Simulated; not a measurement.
# AlClFHOSi: one molecule under many settings, part 2 of 2

Gaussian basis; the settings change from run to run.

## Step 7: PBE-QIDH/def2-mTZVP

Options: atoms shaken by 0.15 Å.

in.yaml reads:

```yaml
crystal:
  periodic: [false, false, false]
  atoms:
    - {symbol: F, position_ang: [-0.621284, -2.173438, -0.091756]}
    - {symbol: Si, position_ang: [0.346566, -0.845359, 0.161948]}
    - {symbol: Cl, position_ang: [2.273984, -1.459599, -0.263802]}
    - {symbol: O, position_ang: [-0.191236, 0.320428, -0.751287]}
    - {symbol: Al, position_ang: [-0.492085, 1.177847, 0.686540]}
    - {symbol: H, position_ang: [-0.910016, 2.799112, 0.742232]}
basis:
  gaussian: {orbitals: def2-mTZVP}
hamiltonian: {xc: {name: PBE-QIDH}}
output: {forces: true}
```

Launch:

```console
$ dft run in.yaml --threads 2 --pin off --events-out ev --progress --plain --max-ram 4352MiB
```

The log of the run:

```text
Functional definition: PBE-QIDH
  name "PBE-QIDH"
  cite "Brémond, Sancho-García, Pérez-Jiménez & Adamo, J. Chem. Phys. 141, 031101 (2014) doi:10.1063/1.4890314"
  cite "Perdew, Burke & Ernzerhof, Phys. Rev. Lett. 77, 3865 (1996) doi:10.1103/PhysRevLett.77.3865"
  parameter a = 3^(-1/3)
  parameter c = 1/3
  exchange = (1 - a)*pbe_x + a*exact_x
  correlation = (1 - c)*pbe_c + c*(mp2_os + mp2_ss)
951 factors; integrals over basis functions are off by at most 1.1e-3 eV
mean field evaluation 1: about -31746.0328 eV, gradient 5.7e1 eV
mean field evaluation 2: about -31746.0605 eV, gradient 5.7e1 eV
mean field evaluation 4: about -31751.7217 eV, gradient 5.1e0 eV
mean field evaluation 8: about -31751.7875 eV, gradient 4.0e-1 eV
mean field evaluation 16: about -31751.7883 eV, gradient 2.5e-4 eV
mean field -31751.78832105 eV, -1166.8566986634 hartree, gradient 8.4e-6 eV, S^2 0.000000; 0 other end points of the search recorded, 0 dependent functions left out
17 core orbitals not correlated: weight in the atoms' cores, before any rotation towards them, 1.000 or more for the frozen orbitals, at most 0.000 for the correlated occupied ones
reference -31751.78833410 eV, -1166.8566991432 hartree; 14, 14 occupied and 81, 81 virtual orbitals, 951 factors
second order -20.76159317 eV of doubles, -0.00000000 eV of singles
the calculation of the forces begins
Total energy: -31758.70886516 eV, -1167.1110239686 hartree
Atom 0 at    -0.621284    -2.173438    -0.091756 Å, force     1.357225     1.383196     0.507758 eV/Å
Atom 1 at     0.346566    -0.845359     0.161948 Å, force    -0.157892    -3.750367     0.758791 eV/Å
Atom 2 at     2.273984    -1.459599    -0.263802 Å, force    -0.524998     0.106794     0.190312 eV/Å
Atom 3 at    -0.191236     0.320428    -0.751287 Å, force    -0.510914     1.404507    -2.471690 eV/Å
Atom 4 at    -0.492085     1.177847     0.686540 Å, force    -0.367660     2.126082     0.818252 eV/Å
Atom 5 at    -0.910016     2.799112     0.742232 Å, force     0.204239    -1.270212     0.196577 eV/Å
Dipole moment:    -0.201185     0.641884     0.496230 e Å
```

Wall time 4.6 s (2 threads of Intel Xeon Platinum 8488C, shared host); peak memory 0.27 GiB.

Largest force 3.830 eV/Å, dipole 4.02 D.

## Step 8: r2SCAN0/def2-SVP

Set apart from the defaults: density fitting with cc-pVTZ-jkfit, D3(BJ) with three-body dispersion, high accuracy.

in.yaml reads:

```yaml
crystal:
  periodic: [false, false, false]
  atoms:
    - {symbol: F, position_ang: [-0.723948, -2.111530, -0.053089]}
    - {symbol: Si, position_ang: [0.215531, -0.832934, 0.037837]}
    - {symbol: Cl, position_ang: [2.095844, -1.553647, -0.302271]}
    - {symbol: O, position_ang: [-0.241831, 0.376451, -0.994089]}
    - {symbol: Al, position_ang: [-0.426530, 1.288618, 0.487898]}
    - {symbol: H, position_ang: [-0.877067, 2.769042, 0.777515]}
basis:
  gaussian: {orbitals: def2-SVP, fitting: {mean_field: cc-pVTZ-jkfit}}
hamiltonian: {xc: {name: r2SCAN0}, dispersion: d3bjatm}
accuracy: high
output: {forces: true}
```

Launched as before.

The log of the run:

```text
Functional definition: r2SCAN0
  name "r2SCAN0"
  cite "Bursch, Neugebauer, Ehlert & Grimme, J. Chem. Phys. 156, 134105 (2022) doi:10.1063/5.0086040"
  cite "Furness, Kaplan, Ning, Perdew & Sun, J. Phys. Chem. Lett. 11, 8208 (2020) doi:10.1021/acs.jpclett.0c02405"
  cite "Furness, Kaplan, Ning, Perdew & Sun, J. Phys. Chem. Lett. 11, 9248 (2020) doi:10.1021/acs.jpclett.0c03077"
  parent r2scan
  parameter a = 0.25
  parameter k0 = 0.174
  parameter k1 = 0.065
  parameter a1 = 4.9479
  exchange = (1 - a)*r2scan_x(k0 = k0, k1 = k1, a1 = a1) + a*exact_x
  correlation = r2scan_c
551 factors; integrals over basis functions are off by at most 1.2e-1 eV
mean field evaluation 1: about -31757.2774 eV, gradient 5.8e1 eV
mean field evaluation 2: about -31731.0444 eV, gradient 1.2e2 eV
mean field evaluation 4: about -31763.3427 eV, gradient 8.6e0 eV
mean field evaluation 8: about -31763.4609 eV, gradient 7.7e-2 eV
mean field evaluation 16: about -31763.4609 eV, gradient 2.2e-6 eV
mean field -31763.46087336 eV, -1167.2856570490 hartree, gradient 4.3e-8 eV, S^2 0.000000; 0 other end points of the search recorded, 0 dependent functions left out
the calculation of the forces begins
reference -31763.46087402 eV, -1167.2856570733 hartree; 31, 31 occupied and 56, 56 virtual orbitals, 551 factors
Total energy: -31763.50937051 eV, -1167.2874392862 hartree
Atom 0 at    -0.723948    -2.111530    -0.053089 Å, force    -0.442475    -0.584253    -0.041277 eV/Å
Atom 1 at     0.215531    -0.832934     0.037837 Å, force     0.393947     0.305131     0.322153 eV/Å
Atom 2 at     2.095844    -1.553647    -0.302271 Å, force     0.161927    -0.047021    -0.032631 eV/Å
Atom 3 at    -0.241831     0.376451    -0.994089 Å, force    -0.083383     0.189631    -0.413713 eV/Å
Atom 4 at    -0.426530     1.288618     0.487898 Å, force    -0.050193     0.199302     0.172442 eV/Å
Atom 5 at    -0.877067     2.769042     0.777515 Å, force     0.020177    -0.062790    -0.006973 eV/Å
Dipole moment:    -0.139636     0.584313     0.405384 e Å
```

It took 4.5 s on 2 threads of Intel Xeon Platinum 8488C, shared host; peak memory 0.25 GiB.

Largest force 0.734 eV/Å, dipole 3.48 D.

## Step 9: B2PLYP/x2c-TZVPPall

Set apart from the defaults: a point charge of 2.00 e beside it.

Edit in.yaml of step 8 so:

```diff
@@ -10,5 +10,4 @@
 basis:
-  gaussian: {orbitals: def2-SVP, fitting: {mean_field: cc-pVTZ-jkfit}}
-hamiltonian: {xc: {name: r2SCAN0}, dispersion: d3bjatm}
-accuracy: high
+  gaussian: {orbitals: x2c-TZVPPall, point_charges: [{charge: 2.00, position_ang: [6.352, -0.515, -0.013]}]}
+hamiltonian: {xc: {name: B2PLYP}}
 output: {forces: true}
```

The command is unchanged.

The log of the run:

```text
Functional definition: B2PLYP
  name "B2PLYP"
  cite "Grimme, J. Chem. Phys. 124, 034108 (2006) doi:10.1063/1.2148954"
  cite "Becke, Phys. Rev. A 38, 3098 (1988) doi:10.1103/PhysRevA.38.3098"
  cite "Lee, Yang & Parr, Phys. Rev. B 37, 785 (1988) doi:10.1103/PhysRevB.37.785"
  parameter a = 0.53
  parameter c = 0.27
  exchange = (1 - a)*b88_x + a*exact_x
  correlation = (1 - c)*lyp_c + c*(mp2_os + mp2_ss)
1233 factors; integrals over basis functions are off by at most 1.2e-3 eV
mean field evaluation 1: about -31829.0082 eV, gradient 6.2e1 eV
mean field evaluation 2: about -31829.1889 eV, gradient 6.2e1 eV
mean field evaluation 4: about -31835.5282 eV, gradient 1.0e1 eV
mean field evaluation 8: about -31835.7472 eV, gradient 8.1e-1 eV
mean field evaluation 16: about -31835.7490 eV, gradient 3.2e-4 eV
mean field -31835.74896092 eV, -1169.9421952681 hartree, gradient 4.8e-6 eV, S^2 0.000000; 0 other end points of the search recorded, 0 dependent functions left out
17 core orbitals not correlated: weight in the atoms' cores, before any rotation towards them, 1.000 or more for the frozen orbitals, at most 0.000 for the correlated occupied ones
reference -31835.74912702 eV, -1169.9422013724 hartree; 14, 14 occupied and 171, 171 virtual orbitals, 1233 factors
second order -28.19685523 eV of doubles, -0.00000000 eV of singles
the calculation of the forces begins
Total energy: -31843.36227794 eV, -1170.2219795080 hartree
Relativity: scalar
Atom 0 at    -0.723948    -2.111530    -0.053089 Å, force     0.427947     0.089721    -0.041378 eV/Å
Atom 1 at     0.215531    -0.832934     0.037837 Å, force    -1.528351     0.365638     0.363462 eV/Å
Atom 2 at     2.095844    -1.553647    -0.302271 Å, force     1.375006    -0.434975    -0.297075 eV/Å
Atom 3 at    -0.241831     0.376451    -0.994089 Å, force     0.287021    -0.218723    -0.094320 eV/Å
Atom 4 at    -0.426530     1.288618     0.487898 Å, force    -0.419024     0.575515     0.081424 eV/Å
Atom 5 at    -0.877067     2.769042     0.777515 Å, force     0.148529    -0.255719     0.036447 eV/Å
Dipole moment:    -0.718749     0.740579     0.446109 e Å
```

It took 11 s on 2 threads of Intel Xeon Platinum 8488C, shared host; peak memory 0.66 GiB.

Largest force 1.613 eV/Å, dipole 5.40 D.

## Step 10: PBE/def2-SVPD

This run has charge -1, multiplicity 2.

Edit in.yaml of step 9 so:

```diff
@@ -10,4 +10,6 @@
 basis:
-  gaussian: {orbitals: x2c-TZVPPall, point_charges: [{charge: 2.00, position_ang: [6.352, -0.515, -0.013]}]}
-hamiltonian: {xc: {name: B2PLYP}}
+  gaussian: {orbitals: def2-SVPD}
+total_charge: -1
+magnetization: {spin_polarized: true, initial_magnetization: 1}
+hamiltonian: {xc: {name: PBE}}
 output: {forces: true}
```

The command is unchanged.

The log of the run:

```text
Functional definition: PBE
  name "PBE"
  cite "Perdew, Burke & Ernzerhof, Phys. Rev. Lett. 77, 3865 (1996) doi:10.1103/PhysRevLett.77.3865"
  parent pbe
  parameter kappa = 0.804
  parameter beta = 0.06672455060314922
  exchange = pbe_x(kappa = kappa, mu = beta*pi^2/3)
  correlation = pbe_c(beta = beta)
1167 factors; their error is unknown
mean field evaluation 1: about -31747.5354 eV, gradient 3.3e1 eV
mean field evaluation 2: about -31683.4219 eV, gradient 1.2e2 eV
mean field evaluation 4: about -31751.7330 eV, gradient 1.1e1 eV
mean field evaluation 8: about -31752.5812 eV, gradient 1.0e-1 eV
mean field evaluation 16: about -31752.5275 eV, gradient 2.2e-3 eV
mean field evaluation 32: about -31752.4171 eV, gradient 5.9e-1 eV
mean field -31752.52745730 eV, -1166.8838614196 hartree, gradient 1.1e-5 eV, S^2 0.760225; 5 other end points of the search recorded, 0 dependent functions left out
the calculation of the forces begins
reference -31752.52750411 eV, -1166.8838631400 hartree; 32, 31 occupied and 97, 98 virtual orbitals, 1167 factors
Total energy: -31752.52750411 eV, -1166.8838631400 hartree
Atom 0 at    -0.723948    -2.111530    -0.053089 Å, force    -1.376743    -2.453525    -0.488634 eV/Å
Atom 1 at     0.215531    -0.832934     0.037837 Å, force     0.136008     2.453342     1.971163 eV/Å
Atom 2 at     2.095844    -1.553647    -0.302271 Å, force     1.547909    -0.849449    -0.563853 eV/Å
Atom 3 at    -0.241831     0.376451    -0.994089 Å, force     0.021659    -0.582476    -2.904782 eV/Å
Atom 4 at    -0.426530     1.288618     0.487898 Å, force    -0.286420     1.111962     1.906025 eV/Å
Atom 5 at    -0.877067     2.769042     0.777515 Å, force    -0.042413     0.320146     0.080080 eV/Å
Dipole moment:     0.413861    -0.767569    -0.258865 e Å
```

It took 5.5 s on 2 threads of Intel Xeon Platinum 8488C, shared host; peak memory 0.27 GiB.

Largest force 3.150 eV/Å, ⟨S²⟩ 0.760.

## Step 11: The runs in one table

| level | charge | multiplicity | geometry | functions | energy (eV) | time |
| --- | --- | --- | --- | --- | --- | --- |
| BLYP/aug-cc-pVDZ | -1 | 2 | shaken | 136 | -31781.417 | 10 s |
| revPBE/6-31++G** | 0 | 1 | relaxed | 113 | -31772.985 | 0.65 s |
| B97/pcseg-2 | 0 | 3 | relaxed | 176 | -31776.461 | 51 s |
| CAM-B3LYP/aug-cc-pVTZ | 1 | 2 | shaken | 265 | -31775.119 | 45 s |
| wB97X-V/def2-SVP | 0 | 1 | relaxed | 87 | -31762.825 | 4.4 s |
| PBE-QIDH/def2-mTZVP | 0 | 1 | shaken | 112 | -31758.709 | 4.6 s |
| r2SCAN0/def2-SVP | 0 | 1 | relaxed | 87 | -31763.509 | 4.5 s |
| B2PLYP/x2c-TZVPPall | 0 | 1 | relaxed, point charge | 202 | -31843.362 | 11 s |
| PBE/def2-SVPD | -1 | 2 | relaxed | 129 | -31752.528 | 5.5 s |

## Step 12: Summary of results

What follows sums up all 2 parts.

| quantity | value |
| --- | --- |
| runs | 9 |
| quickest | revPBE/6-31++G**, 0.65 s |
| slowest | B97/pcseg-2, 51 s |
| spread of total energies, same state and geometry | 10.2 eV |
| dipole, same state and geometry | 3.48 to 3.49 D |

What this shows: Run time spans a factor of 78, from revPBE/6-31++G** to B97/pcseg-2. The jobs differ in tasks and options as well as level. Total energies at one charge and spin differ by 10 eV between levels, so only differences within one level mean anything. At the PBE0-D4/def2-TZVP geometry and in the same state, runs without warnings or point charges leave forces up to 1.09 eV/Å (wB97X-V/def2-SVP), against 3.8 eV/Å where the atoms were moved.
